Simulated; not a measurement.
# Ge (I4_1/amd): relaxations under a series of pressures, by script

Aim: relaxations under a series of pressures, for Ge (I4_1/amd), run from a script.

Computed with an electronic-structure code, driven from Python. Level of theory: DFT LDA, plane waves, PAW.

**1. Starting point**

The structure is tetragonal, space group I4_1/amd (No. 141). The conventional cell has a = 5.149 Å, b = 5.149 Å, c = 2.795 Å, α = 90.00°, β = 90.00°, γ = 90.00°. Around Ge (site symmetry -4m2) lie 6 Ge at 2.67 to 2.79 Å.

The script holds or builds the structure itself.

**2. Script**

The input, ge.py:

```python
"""Volume and enthalpy of Ge against pressure."""

import dft as az
import numpy as np
import pandas as pd
from pymatgen.core import Lattice, Structure
from pymatgen.io.ase import AseAtomsAdaptor

def edges_and_angles(cell):
    cell = np.asarray(cell)
    a, b, c = np.linalg.norm(cell, axis=1)
    cosines = cell[1] @ cell[2] / (b * c), cell[0] @ cell[2] / (a * c), cell[0] @ cell[1] / (a * b)
    return (a, b, c, *np.degrees(np.arccos(cosines)))

pmg_structure = Structure(
    Lattice([[-2.57449, 2.57449, 1.397413], [2.57449, -2.57449, 1.397413], [2.57449, 2.57449, -1.397413]]),
    ["Ge", "Ge"],
    [
        [0.25, 0.75, 0.5],
        [0.5, 0.5, 0.0],
    ],
)
xtal = az.Crystal.from_ase(AseAtomsAdaptor.get_atoms(pmg_structure))

calc = (
    xtal.calculation()
    .kpoints(12, 12, 12)
    .pseudopotentials("paw")
    .functional("lda")
    .occupations("fermi_dirac", width=0.1)
)

# H = F + PV, with 1 GPa A^3 = 1/160.21766 eV
rows = []
for pressure in [-2, 0, 2, 5, 10]:
    outcome = calc.relax(cell=True, pressure=pressure, force_tolerance=0.01, max_steps=100).run(threads=1, backend="cpu")
    cell = outcome.lattice.cell_ang
    n_atoms = len(outcome.lattice.sites)
    volume = abs(np.linalg.det(cell)) / n_atoms
    enthalpy = outcome.report["free_energy_ev"] / n_atoms + pressure * volume / 160.21766
    rows.append((pressure, volume, enthalpy, *edges_and_angles(cell)))
    print(f"{pressure} GPa done: {volume:.4f} A^3/atom")

table = pd.DataFrame(rows, columns=["P_GPa", "V_A3_atom", "H_eV_atom", "a", "b", "c", "alpha", "beta", "gamma"])
print(table.round(4).to_string(index=False))
p, v = np.array([row[0] for row in rows], float), np.array([row[1] for row in rows])
print("mean bulk modulus between rows (GPa):", np.round(-np.diff(p) / np.diff(np.log(v)), 1))
```

**3. The run**

The run is started by

```bash
python ge.py
```

Output:

```text
DeckWarning: basis.ecutwfc = 420 eV, auto-derived from the records' recommended cutoffs: set by Ge (normal level)
-2 GPa done: 18.3847 A^3/atom
0 GPa done: 17.9233 A^3/atom
2 GPa done: 17.5151 A^3/atom
5 GPa done: 16.9889 A^3/atom
10 GPa done: 16.2648 A^3/atom
 P_GPa  V_A3_atom  H_eV_atom      a      b      c   alpha    beta    gamma
    -2    18.3847 -4215.7729 3.8803 3.8803 3.8803 97.5376 97.5376 137.5313
     0    17.9233 -4215.5463 3.8499 3.8499 3.8499 97.4989 97.4989 137.6451
     2    17.5151 -4215.3252 3.8213 3.8213 3.8213 97.4837 97.4837 137.6900
     5    16.9889 -4215.0023 3.7843 3.7843 3.7843 97.4560 97.4560 137.7714
    10    16.2648 -4214.4837 3.7317 3.7317 3.7317 97.4221 97.4221 137.8716
mean bulk modulus between rows (GPa): [ 78.7  86.8  98.3 114.8]
```

(Warnings from the package without file and line.)

Wall time 2.3 min (1 thread of Arm Neoverse V1, shared host); peak memory 0.53 GiB.

**4. What each run gave**

One row for each of the 5 runs:

```csv
run,pressure asked (GPa),energy from run 2 (meV/atom),final volume (Å³/atom),pressure (GPa),SCF cycles in all,CPU time (s)
1,-2,2.95,18.38,-1.99,20,22
2,0,0.00,17.92,-0.01,24,27
3,2,2.49,17.52,2.01,30,32
4,5,13.90,16.99,5.02,29,31
5,10,47.47,16.26,10.03,23,26
```

Energies are free energies F = E - TS of the smeared occupations. 

**5. Path of the relaxation of run 1**

The steps of the relaxation:

```
step  E - E(step 1) (eV/cell)  largest force component (eV/Å)  pressure (GPa)  volume (Å³)
   1                   0.0000                          0.0000           -2.60        37.05
   2                  -0.0055                          0.0000           -1.94        36.73
   3                  -0.0052                          0.0000           -2.00        36.77
   4                  -0.0051                          0.0000           -1.99        36.77
```

Step 1 is the start. Step 4 repeats the geometry before it on a plane-wave basis chosen anew for that cell, so its energy need not be comparable with the rows above.

Lengths and angles in the start's conventional setting:

«Before» is this run's own start.

|  | before | after | change |
| --- | --- | --- | --- |
| a (Å) | 5.149 | 5.115 | -0.7 % |
| b (Å) | 5.149 | 5.115 | -0.7 % |
| c (Å) | 2.795 | 2.811 | +0.6 % |
| volume (Å³/atom) | 18.52 | 18.38 | -0.8 % |
| shortest distance (Å) | 2.668 | 2.652 | -0.6 % |
| space group (0.01 Å) | I4_1/amd | I4_1/amd | same |

Forces and stress were held to the start's 16 operations: a distortion of lower symmetry was not tested.

Under a set pressure the enthalpy E + pV is minimised, so E itself may rise.

**6. Path of the relaxation of run 5**

Step by step:

```csv
step,energy from step 1 (eV/cell),largest force component (eV/Å),pressure (GPa),volume (Å³)
1,0.0000,0.0000,-2.60,37.05
2,0.1150,0.0000,11.86,32.06
3,0.0765,0.0000,9.61,32.63
4,0.0827,0.0000,10.01,32.53
5,0.0839,0.0000,10.03,32.53
```

Step 1 is the start. Step 5 repeats the geometry before it on a plane-wave basis chosen anew for that cell, so its energy need not be comparable with the rows above.

Lengths and angles in the start's conventional setting:

«Before» is this run's own start.

|  | before | after | change |
| --- | --- | --- | --- |
| a (Å) | 5.149 | 4.925 | -4.4 % |
| b (Å) | 5.149 | 4.925 | -4.4 % |
| c (Å) | 2.795 | 2.682 | -4.0 % |
| volume (Å³/atom) | 18.52 | 16.26 | -12.2 % |
| shortest distance (Å) | 2.668 | 2.552 | -4.3 % |
| space group (0.01 Å) | I4_1/amd | I4_1/amd | same |

The run keeps the 16 symmetry operations of the start, so it could not have lowered the symmetry.

Under a set pressure the enthalpy E + pV is minimised, so E itself may rise.

**7. What came out**

| quantity | value |
| --- | --- |
| bulk modulus between neighbouring pressures | 78.7 to 114.8 GPa |
| runs compared | 5 |
| range of energy | 47.47 meV/atom |

**Reading.** The crystal stiffens as it is compressed. The volume falls from 18.38 Å³ an atom at -2 GPa to 16.26 at 10 GPa, by 11.5 %. Between -2 and 0 GPa, -V dP/dV is about 79 GPa, a mean over that step. In run 1, the volume shrank by 0.8 % over 2 moves under the -2 GPa asked, and the space group stayed I4_1/amd. In run 5, over 3 moves the cell shrank by 12.2 % in volume under the 10 GPa asked, and the space group stayed I4_1/amd. Reading the output:
- At a fixed pressure a relaxation lowers the enthalpy F + PV, while F alone can rise.
- Edges and angles that the script prints are those of the cell as typed, here a primitive one.
- This isn't the structure that Ge takes at ambient conditions.
- Symmetry holds the cell in this phase, so another phase that may be stable under pressure is not reached. 
